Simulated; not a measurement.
The system is SBr3.

```xyz
4
Lattice="-1.9415 1.9415 8.1206 1.9415 -1.9415 8.1206 1.9415 1.9415 -8.1206" Properties=species:S:1:pos:R:3 pbc="T T T"
Br    0.0000    0.0000    8.1206
Br    1.9415    0.0000    4.0603
Br    0.0000    1.9415    4.0603
S     0.0000    0.0000    0.0000
```

The cell comes from a database or a generator and needn't be the stable form of this composition.

* Program: an electronic-structure code
* Task: relaxation of cell and atoms
* Functional: r2SCAN
* Dispersion: rVV10
* Potentials or basis: built-in PAW
* Cutoff: 500 eV (not typed: the program's choice for these potentials)
* k mesh: 10 × 10 × 10
* Occupations: fermi-dirac, width 0.05 eV
* Spin: no spin polarisation

At the start: volume 30.61 Å³/atom.

How do energy, volume and symmetry change on relaxing?

It ends after 6 steps and the volume is 25.76 Å³/atom (-15.8 %); space group I4/mmm (No. 139, to 0.05 Å).

Step by step:
```csv
step,energy change (eV),largest force (eV/Å),volume (Å³)
1,0.0000,0.0000,122.44
2,-0.0673,0.0000,113.66
3,-0.1192,0.0000,108.29
4,-0.1404,0.0000,102.61
5,-0.1404,0.0000,103.04
6,-0.1382,0.0000,103.04
```

Final structure:
```
Br S
1.0
    -1.92512    1.92512    6.95082
     1.92512   -1.92512    6.95082
     1.92512    1.92512   -6.95082
Br S
3 1
Direct
  0.50000 0.50000 0.00000
  0.25000 0.75000 0.50000
  0.75000 0.25000 0.50000
  0.00000 0.00000 0.00000
```

Caveat: the volume moved by over 15 %; the plane-wave basis is chosen anew once the cell has moved, so the energies of steps on either side of that aren't comparable; an odd number of electrons without spin polarisation forces a metal; a magnetic or distorted state may lie lower; the PAW data sets come from PBE, with cores solved anew for the run's functional, which leaves a small shift of forces and pressure.

Timing: the run behind this (4 atoms in its input) took 3 min (wall time) on 2 threads of Arm Neoverse V1, with a peak memory of 1 GiB. The command was `dft run input.yaml --threads 2 --pin off --max-ram 5632MiB --backend cpu --events-out ev --progress --plain --runs-dir out`. The host was shared, and the program was a development build.
